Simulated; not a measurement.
**C5H4ClF5O2Ti: one molecule under many settings**

Aim: run C5H4ClF5O2Ti under a spread of inputs, and see what each costs and gives.

The runs use an electronic-structure code, Gaussian basis; the settings change from run to run.

### 1 The molecule

An earlier PBE0-D4 in a triple-zeta def2 set relaxation fixed the geometry.

SMILES `CC1=CC(C(F)(F)F)=[O+][Ti-]([F])([F])([Cl])[O]1`, 18 atoms, charge 0, spin multiplicity 1.

Atoms are counted from 1 here; the program's logs count them from 0.

Bond lengths: C1–C2 1.489 Å, C1–H15 1.092 Å, C1–H16 1.088 Å, C1–H17 1.093 Å, C2–C3 1.413 Å, C2–O14 1.254 Å, C3–C4 1.367 Å, C3–H18 1.078 Å, C4–C5 1.531 Å, C4–O9 1.275 Å, C5–F6 1.329 Å, C5–F7 1.330 Å, C5–F8 1.333 Å, O9–Ti10 1.949 Å, Ti10–F11 1.747 Å, Ti10–F12 1.753 Å, Ti10–Cl13 2.195 Å, Ti10–O14 2.038 Å. Angles: C2–C1–H15 109.1°, C2–C1–H16 112.4°, C2–C1–H17 108.6°, H15–C1–H16 110.1°, H15–C1–H17 106.9°, H16–C1–H17 109.6°, C1–C2–C3 120.9°, C1–C2–O14 117.3°, C3–C2–O14 121.8°, C2–C3–C4 119.5°, C2–C3–H18 120.4°, C4–C3–H18 120.1°, C3–C4–C5 120.4°, C3–C4–O9 126.9°, C5–C4–O9 112.7°, C4–C5–F6 110.1°, C4–C5–F7 110.0°, C4–C5–F8 111.9° and more.

Coordinates:

| atom | x (Å) | y (Å) | z (Å) |
| --- | --- | --- | --- |
| C1 | -1.26497 | -1.32600 | 2.07384 |
| C2 | -0.45837 | -0.71430 | 0.98173 |
| C3 | -1.02707 | 0.23632 | 0.10421 |
| C4 | -0.26264 | 0.77513 | -0.89277 |
| C5 | -0.86583 | 1.78392 | -1.87365 |
| F6 | -0.20092 | 2.93350 | -1.81324 |
| F7 | -0.78577 | 1.31546 | -3.11558 |
| F8 | -2.14805 | 2.03129 | -1.60518 |
| O9 | 0.96549 | 0.52974 | -1.13314 |
| Ti10 | 2.33685 | -0.55726 | -0.27433 |
| F11 | 2.58567 | -2.27348 | -0.48629 |
| F12 | 3.40735 | -0.01459 | -1.55260 |
| Cl13 | 3.33320 | 0.31637 | 1.47539 |
| O14 | 0.73660 | -1.07851 | 0.87561 |
| H15 | -1.20727 | -2.41362 | 1.99391 |
| H16 | -2.30431 | -1.00474 | 2.05225 |
| H17 | -0.81701 | -1.05285 | 3.03300 |
| H18 | -2.06068 | 0.52492 | 0.20873 |

### 2 SPW92/def2-mTZVP

Set apart from the defaults: multiplicity 3, restricted open-shell orbitals.

Contents of in.yaml:

```yaml
crystal:
  periodic: [false, false, false]
  atoms:
    - {symbol: C, position_ang: [-1.264966, -1.325997, 2.073843]}
    - {symbol: C, position_ang: [-0.458366, -0.714298, 0.981728]}
    - {symbol: C, position_ang: [-1.027066, 0.236316, 0.104212]}
    - {symbol: C, position_ang: [-0.262636, 0.775130, -0.892768]}
    - {symbol: C, position_ang: [-0.865831, 1.783916, -1.873650]}
    - {symbol: F, position_ang: [-0.200923, 2.933496, -1.813241]}
    - {symbol: F, position_ang: [-0.785766, 1.315463, -3.115575]}
    - {symbol: F, position_ang: [-2.148045, 2.031292, -1.605179]}
    - {symbol: O, position_ang: [0.965493, 0.529742, -1.133144]}
    - {symbol: Ti, position_ang: [2.336848, -0.557261, -0.274330]}
    - {symbol: F, position_ang: [2.585672, -2.273482, -0.486285]}
    - {symbol: F, position_ang: [3.407352, -0.014590, -1.552604]}
    - {symbol: Cl, position_ang: [3.333203, 0.316373, 1.475391]}
    - {symbol: O, position_ang: [0.736605, -1.078512, 0.875607]}
    - {symbol: H, position_ang: [-1.207268, -2.413622, 1.993913]}
    - {symbol: H, position_ang: [-2.304315, -1.004737, 2.052249]}
    - {symbol: H, position_ang: [-0.817009, -1.052853, 3.032999]}
    - {symbol: H, position_ang: [-2.060681, 0.524923, 0.208733]}
basis:
  gaussian: {orbitals: def2-mTZVP}
magnetization: {spin_polarized: false, initial_magnetization: 2}
hamiltonian: {xc: {name: SPW92}}
```

Run with:

```console
$ dft run in.yaml --threads 11 --pin off --events-out ev --progress --plain --max-ram 120832MiB --backend cuda --devices 0, --max-vram 75GiB
```

The program printed:

```text
Functional definition: SPW92
  name "SPW92"
  cite "Dirac, Proc. Camb. Phil. Soc. 26, 376 (1930) doi:10.1017/S0305004100016108"
  cite "Slater, Phys. Rev. 81, 385 (1951) doi:10.1103/PhysRev.81.385"
  cite "Perdew & Wang, Phys. Rev. B 45, 13244 (1992) doi:10.1103/PhysRevB.45.13244"
  exchange = slater_x
  correlation = pw_c
2686 factors; their error is unknown
mean field evaluation 1: about -58292.1429 eV, gradient 1.2e2 eV
mean field evaluation 2: about -57514.8764 eV, gradient 6.0e2 eV
mean field evaluation 4: about -58271.2282 eV, gradient 1.5e2 eV
mean field evaluation 8: about -58321.9297 eV, gradient 1.9e1 eV
mean field evaluation 16: about -58323.1880 eV, gradient 3.5e-3 eV
mean field evaluation 32: about -58318.2706 eV, gradient 3.6e1 eV
mean field evaluation 64: about -58322.2481 eV, gradient 1.6e1 eV
mean field evaluation 96: about -58322.5399 eV, gradient 1.4e0 eV
mean field evaluation 128: about -58266.2871 eV, gradient 1.2e2 eV
mean field -58323.18799961 eV, -2143.3376261089 hartree, gradient 7.8e-6 eV, S^2 2.000000; 11 other end points of the search recorded, 0 dependent functions left out
reference -58323.18805458 eV, -2143.3376281290 hartree; 68, 66 occupied and 237, 239 virtual orbitals, 2686 factors
Total energy: -58323.18805458 eV, -2143.3376281290 hartree
```

Wall time 6 s (1 × H100 with 11 threads of AMD EPYC 7R13, shared host); peak host memory 1.1 GiB.

### 3 LC-wPBE/def2-mTZVP

Set apart from the defaults: charge +1, multiplicity 2, atoms shaken by 0.15 Å, relativity set to scalar.

Contents of in.yaml:

```yaml
crystal:
  periodic: [false, false, false]
  atoms:
    - {symbol: C, position_ang: [-1.177310, -1.236391, 1.722788]}
    - {symbol: C, position_ang: [-0.245191, -0.775113, 1.046068]}
    - {symbol: C, position_ang: [-0.812919, 0.343670, 0.195074]}
    - {symbol: C, position_ang: [-0.307664, 0.950996, -1.047481]}
    - {symbol: C, position_ang: [-0.830007, 1.812130, -2.097435]}
    - {symbol: F, position_ang: [-0.266493, 3.127206, -1.770884]}
    - {symbol: F, position_ang: [-0.782472, 1.275669, -3.005950]}
    - {symbol: F, position_ang: [-2.442504, 2.113360, -1.633774]}
    - {symbol: O, position_ang: [0.894029, 0.537135, -1.102897]}
    - {symbol: Ti, position_ang: [2.360047, -0.683205, 0.026125]}
    - {symbol: F, position_ang: [2.358114, -2.416335, -0.480396]}
    - {symbol: F, position_ang: [3.159397, -0.065134, -1.456629]}
    - {symbol: Cl, position_ang: [3.193790, 0.175445, 1.374632]}
    - {symbol: O, position_ang: [0.979893, -1.015511, 1.205912]}
    - {symbol: H, position_ang: [-1.419150, -2.293708, 2.051787]}
    - {symbol: H, position_ang: [-2.158518, -1.185479, 2.190526]}
    - {symbol: H, position_ang: [-0.844650, -1.031248, 3.150987]}
    - {symbol: H, position_ang: [-2.131019, 0.576544, 0.001212]}
basis:
  gaussian: {orbitals: def2-mTZVP}
total_charge: 1
magnetization: {spin_polarized: true, initial_magnetization: 1}
hamiltonian: {xc: {name: LC-wPBE}, pseudopotentials: {relativity: scalar}}
output: {forces: true}
```

The command is unchanged.

The program printed, shortened:

```text
Functional definition: LC-wPBE
  name "LC-wPBE"
  cite "Vydrov & Scuseria, J. Chem. Phys. 125, 234109 (2006) doi:10.1063/1.2409292"
  cite "Heyd & Scuseria, J. Chem. Phys. 120, 7274 (2004) doi:10.1063/1.1668634"
  cite "Ernzerhof & Perdew, J. Chem. Phys. 109, 3313 (1998) doi:10.1063/1.476928"
  cite "Perdew, Burke & Ernzerhof, Phys. Rev. Lett. 77, 3865 (1996) doi:10.1103/PhysRevLett.77.3865"
  parent pbe
[...]
2686 factors; their error is unknown
868 factors; integrals over basis functions are off by at most 1.2e-5 eV
[...]
mean field -58687.44868656 eV, -2156.7239594494 hartree, gradient 5.7e-5 eV, S^2 0.781264; 2 other end points of the search recorded, 0 dependent functions left out
[...]
reference -58687.44868656 eV, -2156.7239594498 hartree; 67, 66 occupied and 238, 239 virtual orbitals, 2686 factors
Total energy: -58687.44868656 eV, -2156.7239594498 hartree
Relativity: scalar
[...]
Atom 8 at     0.894029     0.537135    -1.102897 Å, force    -1.322721     1.526588    -2.092897 eV/Å
Atom 9 at     2.360047    -0.683205     0.026125 Å, force    -3.548157    -6.637690   -14.604126 eV/Å
Atom 10 at     2.358114    -2.416335    -0.480396 Å, force     0.296665     0.913425     0.897879 eV/Å
Atom 11 at     3.159397    -0.065134    -1.456629 Å, force    -0.004603    -0.269211     0.878469 eV/Å
Atom 12 at     3.193790     0.175445     1.374632 Å, force     7.779544     6.767942    10.737254 eV/Å
Atom 13 at     0.979893    -1.015511     1.205912 Å, force    -4.022478    -0.571384     0.371129 eV/Å
Atom 14 at    -1.419150    -2.293708     2.051787 Å, force     2.599348    -0.514366    -1.253118 eV/Å
Atom 15 at    -2.158518    -1.185479     2.190526 Å, force    -1.477359     3.082052    -2.626142 eV/Å
Atom 16 at    -0.844650    -1.031248     3.150987 Å, force     0.259584    -0.573428    -3.866812 eV/Å
Atom 17 at    -2.131019     0.576544     0.001212 Å, force     4.031923    -1.228463     1.937101 eV/Å
Dipole moment:    -1.289993    -0.465173     1.350958 e Å
```

It took 3.2 s on 1 × H100 with 11 threads of AMD EPYC 7R13, shared host; peak host memory 1.1 GiB.

Largest force 28.869 eV/Å, ⟨S²⟩ 0.781.

### 4 B3LYP5/aug-cc-pVDZ

This run has a grid of angular degree 47, high accuracy.

Contents of in.yaml:

```yaml
crystal:
  periodic: [false, false, false]
  atoms:
    - {symbol: C, position_ang: [-1.264966, -1.325997, 2.073843]}
    - {symbol: C, position_ang: [-0.458366, -0.714298, 0.981728]}
    - {symbol: C, position_ang: [-1.027066, 0.236316, 0.104212]}
    - {symbol: C, position_ang: [-0.262636, 0.775130, -0.892768]}
    - {symbol: C, position_ang: [-0.865831, 1.783916, -1.873650]}
    - {symbol: F, position_ang: [-0.200923, 2.933496, -1.813241]}
    - {symbol: F, position_ang: [-0.785766, 1.315463, -3.115575]}
    - {symbol: F, position_ang: [-2.148045, 2.031292, -1.605179]}
    - {symbol: O, position_ang: [0.965493, 0.529742, -1.133144]}
    - {symbol: Ti, position_ang: [2.336848, -0.557261, -0.274330]}
    - {symbol: F, position_ang: [2.585672, -2.273482, -0.486285]}
    - {symbol: F, position_ang: [3.407352, -0.014590, -1.552604]}
    - {symbol: Cl, position_ang: [3.333203, 0.316373, 1.475391]}
    - {symbol: O, position_ang: [0.736605, -1.078512, 0.875607]}
    - {symbol: H, position_ang: [-1.207268, -2.413622, 1.993913]}
    - {symbol: H, position_ang: [-2.304315, -1.004737, 2.052249]}
    - {symbol: H, position_ang: [-0.817009, -1.052853, 3.032999]}
    - {symbol: H, position_ang: [-2.060681, 0.524923, 0.208733]}
basis:
  gaussian: {orbitals: aug-cc-pVDZ, final_grid: {core_spheres: 20, valence_spheres: 16, degree: 47}}
hamiltonian: {xc: {name: B3LYP5}}
accuracy: high
```

Same command.

The program printed, shortened:

```text
Functional definition: B3LYP5
  name "B3LYP5"
  cite "Stephens, Devlin, Chabalowski & Frisch, J. Phys. Chem. 98, 11623 (1994) doi:10.1021/j100096a001"
  cite "Becke, Phys. Rev. A 38, 3098 (1988) doi:10.1103/PhysRevA.38.3098"
  cite "Lee, Yang & Parr, Phys. Rev. B 37, 785 (1988) doi:10.1103/PhysRevB.37.785"
  cite "Vosko, Wilk & Nusair, Can. J. Phys. 58, 1200 (1980) doi:10.1139/p80-159"
[...]
7939 factors; integrals over basis functions are off by at most 5.3e-9 eV
[...]
mean field -58564.85400638 eV, -2152.2186880507 hartree, gradient 5.5e-8 eV, S^2 0.000000; 0 other end points of the search recorded, 0 dependent functions left out
reference -58564.85408657 eV, -2152.2186909977 hartree; 67, 67 occupied and 331, 331 virtual orbitals, 7939 factors
Total energy: -58564.85408657 eV, -2152.2186909977 hartree
```

Wall time 8 s (1 × H100 with 11 threads of AMD EPYC 7R13, shared host); peak host memory 2 GiB.

### 5 wB97X-V/def2-mTZVPP

Set apart from the defaults: charge -1, multiplicity 2, a grid of angular degree 11.

in.yaml: that of step 4 with these lines changed.

```diff
@@ -22,4 +22,5 @@
 basis:
-  gaussian: {orbitals: aug-cc-pVDZ, final_grid: {core_spheres: 20, valence_spheres: 16, degree: 47}}
-hamiltonian: {xc: {name: B3LYP5}}
-accuracy: high
+  gaussian: {orbitals: def2-mTZVPP, final_grid: {core_spheres: 5, valence_spheres: 4, degree: 11}}
+total_charge: -1
+magnetization: {spin_polarized: true, initial_magnetization: 1}
+hamiltonian: {xc: {name: wB97X-V}}
```

Same command.

The program printed, shortened:

```text
Functional definition: wB97X-V
  name "wB97X-V"
  cite "Mardirossian & Head-Gordon, Phys. Chem. Chem. Phys. 16, 9904 (2014) doi:10.1039/C3CP54374A"
  cite "Becke, J. Chem. Phys. 107, 8554 (1997) doi:10.1063/1.475007"
  cite "Vydrov & Van Voorhis, J. Chem. Phys. 133, 244103 (2010) doi:10.1063/1.3521275"
[...]
      + integral(e_c_pw_opposite_spin*poly(b97_u_opposite, cos0, cos1)) + vv10(b, c)
2867 factors; their error is unknown
727 factors; integrals over basis functions are off by at most 5.9e-6 eV
[...]
mean field -58572.36810450 eV, -2152.4948260635 hartree, gradient 9.1e-6 eV, S^2 0.757116; 6 other end points of the search recorded, 0 dependent functions left out
reference -58572.36810184 eV, -2152.4948259657 hartree; 68, 67 occupied and 275, 276 virtual orbitals, 2867 factors
Total energy: -58572.36810184 eV, -2152.4948259657 hartree
```

It took 6 s on 1 × H100 with 11 threads of AMD EPYC 7R13, shared host; peak host memory 1.1 GiB.

⟨S²⟩ 0.757.

### 6 B2PLYP/def2-mTZVP

This run has the search for lower states set to light.

in.yaml: that of step 5 with these lines changed.

```diff
@@ -22,5 +22,4 @@
 basis:
-  gaussian: {orbitals: def2-mTZVPP, final_grid: {core_spheres: 5, valence_spheres: 4, degree: 11}}
-total_charge: -1
-magnetization: {spin_polarized: true, initial_magnetization: 1}
-hamiltonian: {xc: {name: wB97X-V}}
+  gaussian: {orbitals: def2-mTZVP}
+hamiltonian: {xc: {name: B2PLYP}}
+scf: {lower_state_search: light}
```

The command is unchanged.

The program printed, shortened:

```text
Functional definition: B2PLYP
  name "B2PLYP"
  cite "Grimme, J. Chem. Phys. 124, 034108 (2006) doi:10.1063/1.2148954"
  cite "Becke, Phys. Rev. A 38, 3098 (1988) doi:10.1103/PhysRevA.38.3098"
  cite "Lee, Yang & Parr, Phys. Rev. B 37, 785 (1988) doi:10.1103/PhysRevB.37.785"
[...]
2699 factors; integrals over basis functions are off by at most 1.1e-3 eV
[...]
mean field -58533.13710934 eV, -2151.0531135831 hartree, gradient 6.5e-6 eV, S^2 0.000000; 1 other end points of the search recorded, 0 dependent functions left out
22 core orbitals not correlated: weight in the atoms' cores, before any rotation towards them, 1.000 or more for the frozen orbitals, at most 0.000 for the correlated occupied ones
reference -58533.13733544 eV, -2151.0531218919 hartree; 45, 45 occupied and 238, 238 virtual orbitals, 2699 factors
second order -85.20345161 eV of doubles, -0.00000000 eV of singles
Total energy: -58556.14226737 eV, -2151.8985375472 hartree
```

Run time: 2.4 s. Hardware: 1 × H100 with 11 threads of AMD EPYC 7R13, shared host; peak host memory 1.6 GiB.

(Continued in part 2 of 2.)
